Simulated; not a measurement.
# GeH₃F (triplet): one geometry, many settings

Aim: run GeH₃F (triplet) at one geometry under a spread of methods and options, and see what each costs and gives.

Method: the settings change from run to run; program: unnamed code, Gaussian basis.

23 further runs of the same task are left out: 5 for a known fault of the program, 8 that didn't finish, 10 set aside as unsound or not needed.

### 1 The system

The geometry is a PBE0/def2-TZVP stationary point (not a proven minimum) of the parent state, kept for this charge and spin. No spin-orbit coupling is included. The filled d shell of Ge may be among the frozen orbitals whatever the setting's name suggests; the logs give the count.

5 atoms, charge 0, spin multiplicity 3.

Atoms are counted from 1 here; the program's logs count them from 0.

Bond lengths: Ge1–F2 1.742 Å, Ge1–H3 1.533 Å, Ge1–H4 1.533 Å, Ge1–H5 1.533 Å. Angles: F2–Ge1–H3 106.2°, F2–Ge1–H4 106.2°, F2–Ge1–H5 106.2°, H3–Ge1–H4 112.5°, H3–Ge1–H5 112.5°, H4–Ge1–H5 112.5°.

### 2 HF/STO-3G

The input, in.yaml:

```yaml
crystal:
  periodic: [false, false, false]
  atoms:
    - {symbol: Ge, position_ang: [-0.335893, -0.002403, 0.001544]}
    - {symbol: F, position_ang: [1.406007, 0.010057, -0.006463]}
    - {symbol: H, position_ang: [-0.775318, 1.466462, 0.004484]}
    - {symbol: H, position_ang: [-0.753666, -0.742234, 1.277782]}
    - {symbol: H, position_ang: [-0.765397, -0.740640, -1.271719]}
basis:
  gaussian: {orbitals: STO-3G, point_charges: [{charge: 1.00, position_ang: [4.779, -0.342, 0.436]}]}
magnetization: {spin_polarized: false, initial_magnetization: 2}
hamiltonian: {xc: hf}
scf: {lower_state_search: off}
output: {forces: true, orbitals: {seedname: orbitals}}
```

Run with:

```
> dft run in.yaml --threads 1 --pin off --events-out ev --progress --plain --max-ram 2393MiB
```

The log of the run:

```text
Functional definition: HF
  name "HF"
  cite "Fock, Z. Phys. 61, 126 (1930) doi:10.1007/BF01340294"
  parent pbe
  exchange = exact_x
  correlation = 0
these checks for a lower state are left out or cut short: stability, starts, cluster_reference, orbital_swaps, neighbouring_geometries, increment
293 factors; integrals over basis functions are off by at most 2.9e-5 eV
mean field evaluation 1: about -58530.8673 eV, gradient 1.5e1 eV
mean field evaluation 2: about -58530.9889 eV, gradient 1.5e1 eV
mean field evaluation 4: about -58537.1567 eV, gradient 9.9e0 eV
mean field evaluation 8: about -58537.8271 eV, gradient 3.6e0 eV
mean field evaluation 16: about -58538.1787 eV, gradient 2.0e-2 eV
mean field -58538.17878561 eV, -2151.2383917684 hartree, gradient 2.6e-6 eV, S^2 2.000000; 0 other end points of the search recorded, 0 dependent functions left out
the calculation of the forces begins
reference -58538.17878561 eV, -2151.2383917684 hartree; 23, 21 occupied and 3, 5 virtual orbitals, 293 factors
Total energy: -58538.17878561 eV, -2151.2383917684 hartree
Atom 0 at    -0.335893    -0.002403     0.001544 Å, force   -14.194317    -0.144605     0.160062 eV/Å
Atom 1 at     1.406007     0.010057    -0.006463 Å, force    14.395344     0.159478    -0.164180 eV/Å
Atom 2 at    -0.775318     1.466462     0.004484 Å, force    -0.058734    -2.188053    -0.020124 eV/Å
Atom 3 at    -0.753666    -0.742234     1.277782 Å, force    -0.174886     1.082636    -1.880893 eV/Å
Atom 4 at    -0.765397    -0.740640    -1.271719 Å, force    -0.071728     1.104718     1.885722 eV/Å
Dipole moment:     0.347200     0.015940    -0.026117 e Å
Checks for a lower state left out: stability, starts, cluster_reference, orbital_swaps, neighbouring_geometries, increment
```

Wall time 0.21 s (1 thread of Arm Neoverse V2, shared host).

### 3 NEVPT2(8,5)/cc-pVDZ

Changes to in.yaml since step 2:

```diff
@@ -9,6 +9,4 @@
 basis:
-  gaussian: {orbitals: STO-3G, point_charges: [{charge: 1.00, position_ang: [4.779, -0.342, 0.436]}]}
+  gaussian: {orbitals: cc-pVDZ, fitting: {mean_field: def2-universal-jkfit}}
 magnetization: {spin_polarized: false, initial_magnetization: 2}
-hamiltonian: {xc: hf}
-scf: {lower_state_search: off}
-output: {forces: true, orbitals: {seedname: orbitals}}
+correlation: {method: sc_nevpt2, electrons: outside_noble_gas, active_space: {window: {electrons: 8, orbitals: 5}, states: [{multiplicity: 3, weights: [1, 0.5, 0.5]}]}}
```

Launched as before.

The log of the run, cut to the lines that bear on the results:

```text
Functional definition: HF
  name "HF"
  cite "Fock, Z. Phys. 61, 126 (1930) doi:10.1007/BF01340294"
  parent pbe
[...]
397 factors; integrals over basis functions are off by at most 3.7e-1 eV
[...]
mean field -59218.40268752 eV, -2176.2361590913 hartree, gradient 2.9e-6 eV, S^2 2.000000; 17 other end points of the search recorded, 0 dependent functions left out
reference -59218.40268752 eV, -2176.2361590913 hartree; 23, 21 occupied and 33, 35 virtual orbitals, 397 factors
state -59218.40858833 eV, -2176.2363759419 hartree
state -59218.34373337 eV, -2176.2339925663 hartree
state -59217.10338933 eV, -2176.1884107637 hartree
state -59218.40858833 eV, -2176.2363759419 hartree; corrected -59225.15806042 eV, -2176.4844144663 hartree
state -59218.34373337 eV, -2176.2339925663 hartree; corrected -59225.10088815 eV, -2176.4823134243 hartree
state -59217.10338933 eV, -2176.1884107637 hartree; corrected -59223.79359904 eV, -2176.4342714357 hartree
Total energy: -59224.80265201 eV, -2176.4713534482 hartree
```

It took 15 s on 1 thread of Arm Neoverse V2, shared host.

From the report: 25 determinants; active occupations (of the averaged states) 2.00, 1.75, 1.75, 1.50, 1.00.

### 4 BCCD on ROHF/def2-SVP

The input, in.yaml:

```yaml
crystal:
  periodic: [false, false, false]
  atoms:
    - {symbol: Ge, position_ang: [-0.335893, -0.002403, 0.001544]}
    - {symbol: F, position_ang: [1.406007, 0.010057, -0.006463]}
    - {symbol: H, position_ang: [-0.775318, 1.466462, 0.004484]}
    - {symbol: H, position_ang: [-0.753666, -0.742234, 1.277782]}
    - {symbol: H, position_ang: [-0.765397, -0.740640, -1.271719]}
basis:
  gaussian: {orbitals: def2-SVP}
magnetization: {spin_polarized: false, initial_magnetization: 2}
correlation: {method: bccd, electrons: outside_noble_gas}
accuracy: high
scf: {lower_state_search: off}
output: {forces: true}
```

The command is unchanged.

The log of the run, cut to the lines that bear on the results:

```text
Functional definition: HF
  name "HF"
  cite "Fock, Z. Phys. 61, 126 (1930) doi:10.1007/BF01340294"
  parent pbe
[...]
1231 factors; integrals over basis functions are off by at most 4.6e-9 eV
[...]
mean field -59209.77166877 eV, -2175.9189750027 hartree, gradient 2.1e-8 eV, S^2 2.000000; 1 other end points of the search recorded, 0 dependent functions left out
15 core orbitals not correlated: weight in the atoms' cores, before any rotation towards them, 0.969 or more for the frozen orbitals, at most 0.037 for the correlated occupied ones
reference -59209.77166877 eV, -2175.9189750027 hartree; 8, 6 occupied and 38, 40 virtual orbitals, 1231 factors
second order -7.89451761 eV of doubles, -0.04959873 eV of singles
cycle   1  -8.14551346 eV  change   -2.0e-1 eV  update   1.1e-1
[...]
cycle  58  -8.65738927 eV  change  -3.5e-11 eV  update  9.5e-10
[...]
WARN: the results are in doubt because the forces break the atoms' symmetry
Total energy: -59218.42905805 eV, -2176.2371281903 hartree
Atom 0 at    -0.335893    -0.002403     0.001544 Å, force    -3.190231     1.618087     2.863325 eV/Å
Atom 1 at     1.406007     0.010057    -0.006463 Å, force     2.242562    -0.198551    -0.382836 eV/Å
Atom 2 at    -0.775318     1.466462     0.004484 Å, force     0.417936     0.388058    -0.759297 eV/Å
Atom 3 at    -0.753666    -0.742234     1.277782 Å, force     0.430162    -0.844723    -0.048618 eV/Å
Atom 4 at    -0.765397    -0.740640    -1.271719 Å, force     0.099571    -0.962871    -1.672575 eV/Å
Dipole moment:    -0.263838    -0.136652    -0.232745 e Å
In doubt: the forces break the atoms' symmetry
Checks for a lower state left out: starts, cluster_reference, orbital_swaps, neighbouring_geometries, increment
```

It took 40 s on 1 thread of Arm Neoverse V2, shared host; peak memory 0.46 GiB.

From the report: correlation -8.6574 eV; largest double amplitude 0.05. The program marks this result as in doubt; its last lines say why.

### 5 MP2 on UHF/STO-3G

Changes to in.yaml since step 4:

```diff
@@ -9,7 +9,5 @@
 basis:
-  gaussian: {orbitals: def2-SVP}
-magnetization: {spin_polarized: false, initial_magnetization: 2}
-correlation: {method: bccd, electrons: outside_noble_gas}
-accuracy: high
-scf: {lower_state_search: off}
+  gaussian: {orbitals: STO-3G}
+magnetization: {spin_polarized: true, initial_magnetization: 2}
+correlation: {method: mp2, electrons: valence}
 output: {forces: true}
```

Same command.

The log of the run, cut to the lines that bear on the results:

```text
Functional definition: HF
  name "HF"
  cite "Fock, Z. Phys. 61, 126 (1930) doi:10.1007/BF01340294"
  parent pbe
[...]
293 factors; integrals over basis functions are off by at most 2.9e-5 eV
[...]
mean field -58538.47004484 eV, -2151.2490953479 hartree, gradient 1.5e-10 eV, S^2 2.005227; 8 other end points of the search recorded, 0 dependent functions left out
10 core orbitals not correlated: weight in the atoms' cores, before any rotation towards them, 1.000 or more for the frozen orbitals, at most 0.000 for the correlated occupied ones
reference -58538.47004484 eV, -2151.2490953479 hartree; 13, 11 occupied and 3, 5 virtual orbitals, 293 factors
second order -0.98632513 eV of doubles, -0.00000000 eV of singles
[...]
WARN: the results are in doubt because the forces break the atoms' symmetry
Total energy: -58539.45636997 eV, -2151.2853421278 hartree
Atom 0 at    -0.335893    -0.002403     0.001544 Å, force   -13.597228    -0.063924     0.120682 eV/Å
Atom 1 at     1.406007     0.010057    -0.006463 Å, force    14.110199     0.075111    -0.109948 eV/Å
Atom 2 at    -0.775318     1.466462     0.004484 Å, force    -0.176226    -1.929168    -0.019960 eV/Å
Atom 3 at    -0.753666    -0.742234     1.277782 Å, force    -0.204612     0.946673    -1.677761 eV/Å
Atom 4 at    -0.765397    -0.740640    -1.271719 Å, force    -0.132134     0.971308     1.686986 eV/Å
Dipole moment:     0.401536    -0.006477    -0.018167 e Å
In doubt: the forces break the atoms' symmetry
```

Run time: 2.1 s. Hardware: 1 thread of Arm Neoverse V2, shared host.

From the report: ⟨S²⟩ of the determinant 2.005 (pure triplet: 2.00). Mind the lines of doubt at the end of the log.

### 6 BCCD on ROHF/cc-pVDZ

Changes to in.yaml since step 5:

```diff
@@ -9,5 +9,6 @@
 basis:
-  gaussian: {orbitals: STO-3G}
-magnetization: {spin_polarized: true, initial_magnetization: 2}
-correlation: {method: mp2, electrons: valence}
+  gaussian: {orbitals: cc-pVDZ}
+magnetization: {spin_polarized: false, initial_magnetization: 2}
+correlation: {method: bccd, electrons: outside_noble_gas}
+accuracy: high
 output: {forces: true}
```

Same command.

The log of the run, cut to the lines that bear on the results:

```text
Functional definition: HF
  name "HF"
  cite "Fock, Z. Phys. 61, 126 (1930) doi:10.1007/BF01340294"
  parent pbe
[...]
1216 factors; integrals over basis functions are off by at most 4.4e-9 eV
[...]
mean field -59218.40454828 eV, -2176.2362274729 hartree, gradient 4.6e-8 eV, S^2 2.000000; 28 other end points of the search recorded, 0 dependent functions left out
[...]
determinant -59218.40454828 eV, -2176.2362274729 hartree, with singles and doubles -59226.98999531 eV, -2176.5517368319 hartree
determinant -59218.35755907 eV, -2176.2345006513 hartree, with singles and doubles -59227.01269579 eV, -2176.5525710592 hartree
determinant -59218.10035175 eV, -2176.2250484568 hartree, with singles and doubles -59227.04654712 eV, -2176.5538150728 hartree
determinant -59217.77597888 eV, -2176.2131279738 hartree, with singles and doubles -59227.06696037 eV, -2176.5545652456 hartree
[...]
reference -59218.10035175 eV, -2176.2250484568 hartree; 8, 6 occupied and 33, 35 virtual orbitals, 1216 factors
second order -8.15547492 eV of doubles, -0.14180461 eV of singles
cycle   1  -8.93043935 eV  change    5.8e-2 eV  update   4.1e-2
[...]
cycle  35  -8.96941575 eV  change  -1.1e-10 eV  update   1.3e-9
WARN: the results are in doubt because among natural orbitals full CI differs from the method by -0.097 eV
[...]
Total energy: -59227.06976750 eV, -2176.5546684058 hartree
Atom 0 at    -0.335893    -0.002403     0.001544 Å, force    -3.907294     2.833878     0.019750 eV/Å
Atom 1 at     1.406007     0.010057    -0.006463 Å, force     3.098447    -0.338802    -0.014469 eV/Å
Atom 2 at    -0.775318     1.466462     0.004484 Å, force     0.464824    -0.017358    -0.002150 eV/Å
Atom 3 at    -0.753666    -0.742234     1.277782 Å, force     0.175328    -1.239310     0.719134 eV/Å
Atom 4 at    -0.765397    -0.740640    -1.271719 Å, force     0.168696    -1.238409    -0.722265 eV/Å
Dipole moment:    -0.255111    -0.241635     0.001023 e Å
In doubt: among natural orbitals full CI differs from the method by -0.097 eV
```

Wall time 71 s (1 thread of Arm Neoverse V2, shared host); peak memory 0.38 GiB.

From the report: correlation -8.9694 eV; largest double amplitude 0.06. Mind the lines of doubt at the end of the log.

### 7 The runs in one table

 † marks a result that the program doubts.

```tsv
level	correlated	functions	energy (eV)	time
HF/STO-3G (beside a point charge)		26	-58538.1788	0.21 s
NEVPT2(8,5)/cc-pVDZ (mean of several states)	outside noble gas	56	-59224.8027	15 s
BCCD on ROHF/def2-SVP †	outside noble gas	61	-59218.4291	40 s
MP2 on UHF/STO-3G †	valence	26	-58539.4564	2.1 s
BCCD on ROHF/cc-pVDZ †	outside noble gas	56	-59227.0698	71 s
```

### 8 Outcome

| quantity | value |
| --- | --- |
| runs | 5 |
| quickest | HF/STO-3G (beside a point charge), 0.21 s |
| slowest | BCCD on ROHF/cc-pVDZ †, 71 s |

What this shows: Total energies in different bases, with other cores or another treatment of relativity can't be set against each other. BCCD on ROHF/cc-pVDZ † took 338 times as long as HF/STO-3G (beside a point charge); the jobs differ in more than the method.
